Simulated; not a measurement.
# GePt3: biaxial strain in the a-b plane, part 3 of 4

A series on GePt3: biaxial strain in the a-b plane, -4 to +4 %; the length and tilt of c and the atoms relax. Wanted: energy, stress and any gap along the series.

DFT PBE, scalar-relativistic, plane waves, PAW. The steps go on from the part before.

## Step 5: Strain -4.0 %

Contents of input.yaml:

```yaml
crystal:
  lattice:
    - [3.819887975, -3.8131261627, 0.0561752516]
    - [3.819887975, 3.8131261627, 0.0561752516]
    - [-3.758487331, 0.0, 4.0161012201]
  atoms:
    - { symbol: Ge, position: [0.2647950459, 0.2647950459, 0.4977235704] }
    - { symbol: Ge, position: [0.7352049541, 0.7352049541, 0.5022764296] }
    - { symbol: Pt, position: [0.262774193, 0.737225807, 0.5] }
    - { symbol: Pt, position: [0.737225807, 0.262774193, 0.5] }
    - { symbol: Pt, position: [0.710889397, 0.710889397, 0.0354098712] }
    - { symbol: Pt, position: [0.289110603, 0.289110603, 0.9645901288] }
    - { symbol: Pt, position: [0.8057481187, 0.1942518813, 0.0] }
    - { symbol: Pt, position: [0.1942518813, 0.8057481187, 0.0] }
basis:
  ecutwfc: 420
kpoints:
  mp_grid: { grid: [8, 8, 10] }
hamiltonian:
  xc: pbe
scf:
  occupations: { method: gaussian, width: 0.1 }
output:
  forces: true
  stress: true
  eigenvalues: true
relax:
  adjacent_minimum: "off"
  f_tol: 0.008
  max_steps: 40
  cell: { stress_tol: 0.015, fix: [a, b, gamma] }
```

Launch:

```bash
dft run input.yaml --threads 2 --pin off --max-ram 5120MiB --backend cpu --events-out ev --progress --plain --runs-dir out
```

What it wrote:

```text
Warning: RAYON_NUM_THREADS=2 ignored (pool sized by the plan → 2); use --threads N
Engine: dft, x86_64-unknown-linux-gnu
Pseudopotentials: kind: paw
Pseudopotential: Ge, paw, valence charge 14, recommended cutoff 420 eV (normal), Ge.paw
Pseudopotential: Pt, paw, valence charge 18, recommended cutoff 420 eV (normal), Pt.paw
Functional definition: PBE
  parameter kappa = 0.804
  parameter beta = 0.06672455060314922
  exchange = pbe_x(kappa = kappa, mu = beta*pi^2/3)
  correlation = pbe_c(beta = beta)
Crystal: 8 atoms, lattice volume = 118.605 Å³
Basis set: ecut = 420 eV, 2315 PW (Γ), exchange–correlation on 80×80×80 points (8 copies of the dense FFT grid, shifted against one another)
Bands: 82, of which v1, the nominal top of the filled ones, is band 68 counted from 1 (67 counted from 0)
Symmetry: 4 space group operations
Space group: C2/m (ITA 12), of the structure as read, at distance tolerance 4.9e-5 Å
k-points: 186 of 640
Non-local potential: Ge, projectors of the file, l = 0: 2, l = 1: 2, l = 2: 3, l = 3: 1
Non-local potential: Pt, projectors of the file, l = 0: 3, l = 1: 2, l = 2: 2, l = 3: 1
PAW form: soft (Blöchl's): semilocal exchange-correlation on the pseudo side does not see the compensation charge
PAW one-centre angular grid: Ge, 590 points (default); XC on 64 Gauss nodes
PAW one-centre angular grid: Pt, 590 points (default); XC on 64 Gauss nodes
Initial density: superposition of atomic densities (neutral atoms: chi_scale 0, normalization atom), corrected by the library's trained network
Initial wavefunctions: pseudopotential atomic-orbital guess
Functional: x = pbe(κ = 0.804, μ = 0.2195149727645171), c = pbe(β = 0.06672455060314922)
SCF iter   1: F=—  HF=-83730.251122 eV  |F-HF|=—  |Δ(HF+E_count)|=         —  Δρ=5.93e-3  dr2=4.04e-2  ethr=1.77e-3  ⟨swp⟩=5.2  Hψ=50817  notcnv=0  defer=381
preconditioner: auto → Kerker (q_TF=auto, 2.791 Å⁻¹)  [metal: Δε(μ)=0.022 eV  Ē_g=13.830 eV  σ=0.100 eV  W_gap=0.13  n_scr=54 (ndim 8)  ℏωp=32.0 eV  f_vac=0.000  D(μ)=1.43/eV (n_scr^D=8)]
SCF iter   2: F=—  HF=-83730.255083 eV  |F-HF|=—  |Δ(HF+E_count)|=   3.96e-3  Δρ=3.31e-3  dr2=1.24e-2  ethr=2.97e-5  ⟨swp⟩=1.9  Hψ=20840  notcnv=0  defer=387
SCF iter   3: F=—  HF=-83730.255482 eV  |F-HF|=—  |Δ(HF+E_count)|=   4.00e-4  Δρ=5.13e-4  dr2=4.64e-4  ethr=9.15e-6  ⟨swp⟩=2.1  Hψ=18845  notcnv=0  defer=387
SCF iter   4: F=—  HF=-83730.255411 eV  |F-HF|=—  |Δ(HF+E_count)|=   7.13e-5  Δρ=1.76e-4  dr2=6.03e-5  ethr=3.41e-7  ⟨swp⟩=2.1  Hψ=20379  notcnv=0  defer=387
SCF iter   5: F=—  HF=-83730.255376 eV  |F-HF|=—  |Δ(HF+E_count)|=   3.45e-5  Δρ=9.22e-5  dr2=1.51e-5  ethr=4.43e-8  ⟨swp⟩=2.0  Hψ=17863  notcnv=0  defer=387
SCF iter   6: F=—  HF=-83730.255374 eV  |F-HF|=—  |Δ(HF+E_count)|=   2.57e-6  Δρ=2.15e-5  dr2=6.66e-7  ethr=1.11e-8  ⟨swp⟩=2.0  Hψ=20981  notcnv=0  defer=387
SCF iter   7: F=-83730.255374 eV  HF=-83730.255374 eV  |F-HF|=1.72e-8  |Δ(HF+E_count)|=   7.31e-8  Δρ=5.29e-6  dr2=3.90e-8  ethr=7.35e-11  ⟨swp⟩=8.5  Hψ=62568  notcnv=0
SCF 1 converged in 7 iterations: F = -83730.255374 eV  dr2 = 3.90e-8
relax step   1: F+E_penalty+E_count = -83730.25537374 eV  Δ(F+E_penalty+E_count) = +0.000e0 eV  max|allowed force component| = 1.319e-1 eV/Å  Δτ_max = 0.0000 Å  P = +13.341 GPa  Ω = 118.605 Å³  fix = [a, b, gamma]  reactions: a +15.365, b +15.365 GPa; gamma +0.068 GPa/rad  (7 SCF iters, dr2 threshold 1.00e-7 eV, accepted)
Crystal: 8 atoms, lattice volume = 123.880 Å³
Basis set: ecut = 420 eV, 2409 PW (Γ), exchange–correlation on 80×80×80 points (8 copies of the dense FFT grid, shifted against one another)
Initial density: handed on by an earlier stage of this run
Initial wavefunctions: those handed on with the density
iter 1 solved again at ethr=3.10e-5 eV; its pass at ethr=3.10e-3 eV (dr2=4.21e-2 eV) is discarded
SCF iter   1: F=—  HF=-83730.335190 eV  |F-HF|=—  |Δ(HF+E_count)|=         —  Δρ=7.12e-3  dr2=4.27e-2  ethr=3.10e-5  ⟨swp⟩=2.0  Hψ=70283  notcnv=0
preconditioner: auto → Kerker (q_TF=auto, 2.771 Å⁻¹)  [metal: Δε(μ)=0.019 eV  Ē_g=13.460 eV  σ=0.100 eV  W_gap=0.10  n_scr=54 (ndim 8)  ℏωp=31.3 eV  f_vac=0.000  D(μ)=1.59/eV (n_scr^D=10)]
SCF iter   2: F=—  HF=-83730.329090 eV  |F-HF|=—  |Δ(HF+E_count)|=   6.10e-3  Δρ=4.10e-3  dr2=1.57e-2  ethr=3.10e-5  ⟨swp⟩=1.0  Hψ=15252  notcnv=0
SCF iter   3: F=—  HF=-83730.325858 eV  |F-HF|=—  |Δ(HF+E_count)|=   3.23e-3  Δρ=5.41e-4  dr2=4.27e-4  ethr=1.15e-5  ⟨swp⟩=2.0  Hψ=21076  notcnv=0
SCF iter   4: F=—  HF=-83730.325721 eV  |F-HF|=—  |Δ(HF+E_count)|=   1.37e-4  Δρ=2.56e-4  dr2=9.65e-5  ethr=3.14e-7  ⟨swp⟩=2.0  Hψ=18456  notcnv=0
SCF iter   5: F=—  HF=-83730.325701 eV  |F-HF|=—  |Δ(HF+E_count)|=   2.05e-5  Δρ=7.07e-5  dr2=1.43e-5  ethr=7.10e-8  ⟨swp⟩=2.0  Hψ=17446  notcnv=0
SCF iter   6: F=-83730.325697 eV  HF=-83730.325698 eV  |F-HF|=5.13e-7  |Δ(HF+E_count)|=   2.84e-6  Δρ=1.78e-5  dr2=7.49e-7  ethr=5.88e-10  ⟨swp⟩=3.4  Hψ=56833  notcnv=0
SCF 2 converged in 6 iterations: F = -83730.325697 eV  dr2 = 7.49e-7
relax step   2: F+E_penalty+E_count = -83730.32569733 eV  Δ(F+E_penalty+E_count) = -7.032e-2 eV  max|allowed force component| = 1.180e-1 eV/Å  Δτ_max = 0.0439 Å  P = +2.996 GPa  Ω = 123.880 Å³  energy of the carried Pulay correction = -2.483e-3 eV  fix = [a, b, gamma]  reactions: a +6.466, b +6.466 GPa; gamma +0.119 GPa/rad  (6 SCF iters, dr2 threshold 8.00e-7 eV, accepted)
Crystal: 8 atoms, lattice volume = 122.263 Å³
Basis set: ecut = 420 eV, 2387 PW (Γ), exchange–correlation on 80×80×80 points (8 copies of the dense FFT grid, shifted against one another)
iter 1 solved again at ethr=4.18e-6 eV; its pass at ethr=3.10e-3 eV (dr2=5.68e-3 eV) is discarded
SCF iter   1: F=—  HF=-83730.356881 eV  |F-HF|=—  |Δ(HF+E_count)|=         —  Δρ=2.69e-3  dr2=4.68e-3  ethr=4.18e-6  ⟨swp⟩=2.0  Hψ=66996  notcnv=0
preconditioner: auto → Kerker (q_TF=auto, 2.777 Å⁻¹)  [metal: Δε(μ)=0.013 eV  Ē_g=13.576 eV  σ=0.100 eV  W_gap=0.07  n_scr=54 (ndim 8)  ℏωp=31.5 eV  f_vac=0.000  D(μ)=1.50/eV (n_scr^D=8)]
SCF iter   2: F=—  HF=-83730.356164 eV  |F-HF|=—  |Δ(HF+E_count)|=   7.17e-4  Δρ=1.53e-3  dr2=1.61e-3  ethr=3.44e-6  ⟨swp⟩=1.0  Hψ=15252  notcnv=0
SCF iter   3: F=—  HF=-83730.355812 eV  |F-HF|=—  |Δ(HF+E_count)|=   3.52e-4  Δρ=1.54e-4  dr2=2.14e-5  ethr=1.19e-6  ⟨swp⟩=2.0  Hψ=21086  notcnv=0
SCF iter   4: F=—  HF=-83730.355808 eV  |F-HF|=—  |Δ(HF+E_count)|=   3.38e-6  Δρ=6.99e-5  dr2=4.11e-6  ethr=1.57e-8  ⟨swp⟩=2.2  Hψ=21694  notcnv=0
iter 5 did not close the SCF: its close was put off for the readings that it lacked (scf_convergence_deferred on its scf_iter line)
SCF iter   5: F=-83730.355807 eV  HF=-83730.355808 eV  |F-HF|=4.22e-7  |Δ(HF+E_count)|=   8.70e-7  Δρ=2.25e-5  dr2=7.97e-7  ethr=3.02e-9  ⟨swp⟩=2.0  Hψ=17372  notcnv=0
SCF iter   6: F=-83730.355807 eV  HF=-83730.355807 eV  |F-HF|=4.13e-8  |Δ(HF+E_count)|=   1.05e-7  Δρ=5.15e-6  dr2=6.44e-8  ethr=5.86e-10  ⟨swp⟩=2.0  Hψ=52106  notcnv=0
SCF 3 converged in 6 iterations: F = -83730.355807 eV  dr2 = 6.44e-8
relax step   3: F+E_penalty+E_count = -83730.35580736 eV  Δ(F+E_penalty+E_count) = -3.011e-2 eV  max|allowed force component| = 9.546e-2 eV/Å  Δτ_max = 0.0208 Å  P = +5.682 GPa  Ω = 122.263 Å³  energy of the carried Pulay correction = -1.734e-3 eV  fix = [a, b, gamma]  reactions: a +8.744, b +8.744 GPa; gamma +0.086 GPa/rad  (6 SCF iters, dr2 threshold 8.00e-7 eV, accepted)
[... 11 lines left out ...]
relax step   4: F+E_penalty+E_count = -83730.35032818 eV  Δ(F+E_penalty+E_count) = +5.479e-3 eV  max|allowed force component| = 9.265e-2 eV/Å  Δτ_max = 0.1092 Å  P = +5.198 GPa  Ω = 122.169 Å³  energy of the carried Pulay correction = -1.690e-3 eV  fix = [a, b, gamma]  (7 SCF iters, dr2 threshold 5.70e-7 eV, rejected (line search))
[... 15 lines left out ...]
relax step   5: F+E_penalty+E_count = -83730.36479638 eV  Δ(F+E_penalty+E_count) = -8.989e-3 eV  max|allowed force component| = 2.393e-2 eV/Å  Δτ_max = 0.0507 Å  P = +5.666 GPa  Ω = 122.036 Å³  energy of the carried Pulay correction = -1.627e-3 eV  fix = [a, b, gamma]  reactions: a +8.486, b +8.486 GPa; gamma +0.092 GPa/rad  (10 SCF iters, accepted)
[... 11 lines left out ...]
relax step   6: F+E_penalty+E_count = -83730.36565649 eV  Δ(F+E_penalty+E_count) = -8.601e-4 eV  max|allowed force component| = 3.265e-3 eV/Å  Δτ_max = 0.0180 Å  P = +5.557 GPa  Ω = 122.026 Å³  energy of the carried Pulay correction = -1.623e-3 eV  fix = [a, b, gamma]  reactions: a +8.342, b +8.342 GPa; gamma +0.113 GPa/rad  (7 SCF iters, dr2 threshold 7.41e-8 eV, accepted)
[... 12 lines left out ...]
relax step   7: F+E_penalty+E_count = -83730.36568095 eV  Δ(F+E_penalty+E_count) = -2.446e-5 eV  max|allowed force component| = 3.968e-3 eV/Å  Δτ_max = 0.0034 Å  P = +5.552 GPa  Ω = 122.021 Å³  energy of the carried Pulay correction = -1.620e-3 eV  fix = [a, b, gamma]  reactions: a +8.326, b +8.326 GPa; gamma +0.104 GPa/rad  (8 SCF iters, accepted)
[... 12 lines left out ...]
relax step   8: F+E_penalty+E_count = -83730.36567130 eV  Δ(F+E_penalty+E_count) = +9.646e-6 eV  max|allowed force component| = 1.132e-2 eV/Å  Δτ_max = 0.0038 Å  P = +5.538 GPa  Ω = 122.020 Å³  energy of the carried Pulay correction = -1.620e-3 eV  fix = [a, b, gamma]  (8 SCF iters, rejected (line search))
[... 10 lines left out ...]
relax step   9: F+E_penalty+E_count = -83730.36568481 eV  Δ(F+E_penalty+E_count) = -3.861e-6 eV  max|allowed force component| = 8.553e-4 eV/Å  Δτ_max = 0.0018 Å  P = +5.534 GPa  Ω = 122.026 Å³  energy of the carried Pulay correction = -1.622e-3 eV  fix = [a, b, gamma]  reactions: a +8.306, b +8.306 GPa; gamma +0.109 GPa/rad  (8 SCF iters, accepted)
Initial wavefunctions: pseudopotential atomic-orbital guess (no wavefunctions were taken with the density)
iter 1 solved again at ethr=5.94e-8 eV; its pass at ethr=3.10e-3 eV (dr2=8.08e-5 eV) is discarded
SCF iter   1: F=—  HF=-83730.366042 eV  |F-HF|=—  |Δ(HF+E_count)|=         —  Δρ=6.43e-4  dr2=1.20e-5  ethr=5.94e-8  ⟨swp⟩=3.0  Hψ=86040  notcnv=0
SCF iter   2: F=—  HF=-83730.366932 eV  |F-HF|=—  |Δ(HF+E_count)|=   8.89e-4  Δρ=3.27e-4  dr2=3.12e-6  ethr=8.81e-9  ⟨swp⟩=1.0  Hψ=15252  notcnv=0
SCF iter   3: F=—  HF=-83730.367241 eV  |F-HF|=—  |Δ(HF+E_count)|=   3.09e-4  Δρ=5.82e-6  dr2=8.01e-9  ethr=2.29e-9  ⟨swp⟩=1.0  Hψ=15252  notcnv=0
SCF iter   4: F=—  HF=-83730.367241 eV  |F-HF|=—  |Δ(HF+E_count)|=   3.28e-8  Δρ=2.07e-6  dr2=2.67e-9  ethr=5.89e-12  ⟨swp⟩=2.0  Hψ=27787  notcnv=0
SCF iter   5: F=—  HF=-83730.367241 eV  |F-HF|=—  |Δ(HF+E_count)|=  1.46e-11  Δρ=3.77e-7  dr2=1.69e-10  ethr=1.96e-12  ⟨swp⟩=2.6  Hψ=27132  notcnv=0
SCF iter   6: F=—  HF=-83730.367241 eV  |F-HF|=—  |Δ(HF+E_count)|=  2.91e-11  Δρ=1.16e-7  dr2=2.40e-11  ethr=1.00e-12  ⟨swp⟩=1.0  Hψ=15252  notcnv=0
SCF iter   7: F=-83730.367241 eV  HF=-83730.367241 eV  |F-HF|=0.00e0  |Δ(HF+E_count)|=  1.46e-11  Δρ=1.62e-8  dr2=6.54e-13  ethr=1.00e-12  ⟨swp⟩=4.6  Hψ=50421  notcnv=0
SCF 10 converged in 7 iterations: F = -83730.367241 eV  dr2 = 6.54e-13
relax step  10: F+E_penalty+E_count = -83730.36724102 eV  Δ(F+E_penalty+E_count) = -1.556e-3 eV  max|allowed force component| = 8.182e-4 eV/Å  Δτ_max = 0.0000 Å  P = +5.522 GPa  Ω = 122.026 Å³  fix = [a, b, gamma]  reactions: a +8.293, b +8.293 GPa; gamma +0.109 GPa/rad  stress off target by 2.09e-2 GPa on what of the cell is left free  SCF on the basis re-selected at this cell (its energy is not comparable with the rows above)  (7 SCF iters)
basis re-selected at this cell: Δ(F+E_penalty+E_count) = -1.556e-3 eV, ΔP = -0.012 GPa vs the last step (what re-selecting the basis moved, of the pressure what is left beyond the Pulay correction that the steps carried, after the strain that the cell walked since its last selection, with what the two solves' SCF thresholds leave and, on support functions, any second-order correction that the steps lacked; it is no measure of the basis error at this ecutwfc). This SCF's stress stands 2.09e-2 GPa from its target on what of the cell is left free (relax.cell.stress_tol is 1.50e-2 GPa) and its largest allowed force component is 8.18e-4 eV/Å (relax.f_tol is 8.00e-3 eV/Å): not within both, so this SCF does not close the relaxation
Crystal: 8 atoms, lattice volume = 122.017 Å³
iter 1 solved again at ethr=1.10e-9 eV; its pass at ethr=3.10e-3 eV (dr2=1.49e-6 eV) is discarded
SCF iter   1: F=—  HF=-83730.367245 eV  |F-HF|=—  |Δ(HF+E_count)|=         —  Δρ=5.60e-5  dr2=1.41e-6  ethr=1.10e-9  ⟨swp⟩=2.1  Hψ=55110  notcnv=0
SCF iter   2: F=—  HF=-83730.367246 eV  |F-HF|=—  |Δ(HF+E_count)|=   7.07e-7  Δρ=3.15e-5  dr2=4.86e-7  ethr=1.04e-9  ⟨swp⟩=1.0  Hψ=15252  notcnv=0
SCF iter   3: F=—  HF=-83730.367246 eV  |F-HF|=—  |Δ(HF+E_count)|=   7.92e-8  Δρ=2.99e-6  dr2=9.04e-9  ethr=3.58e-10  ⟨swp⟩=2.1  Hψ=22517  notcnv=0
iter 4 did not close the SCF: its close was put off for the readings that it lacked (scf_convergence_deferred on its scf_iter line)
SCF iter   4: F=-83730.367246 eV  HF=-83730.367246 eV  |F-HF|=4.51e-10  |Δ(HF+E_count)|=  6.84e-10  Δρ=7.07e-7  dr2=5.57e-10  ethr=6.65e-12  ⟨swp⟩=2.0  Hψ=22569  notcnv=0
iter 5 did not close the SCF: its close was put off for the readings that it lacked (scf_convergence_deferred on its scf_iter line)
SCF iter   5: F=-83730.367246 eV  HF=-83730.367246 eV  |F-HF|=2.18e-10  |Δ(HF+E_count)|=  8.73e-11  Δρ=2.79e-7  dr2=9.42e-11  ethr=1.00e-12  ⟨swp⟩=2.0  Hψ=17889  notcnv=0
```

Wall time 12 min (2 threads of Intel Xeon at 2.70GHz, shared host).

Time ran out before the run ended; nothing from it is used below.

(Part 3 of 4 ends here.)
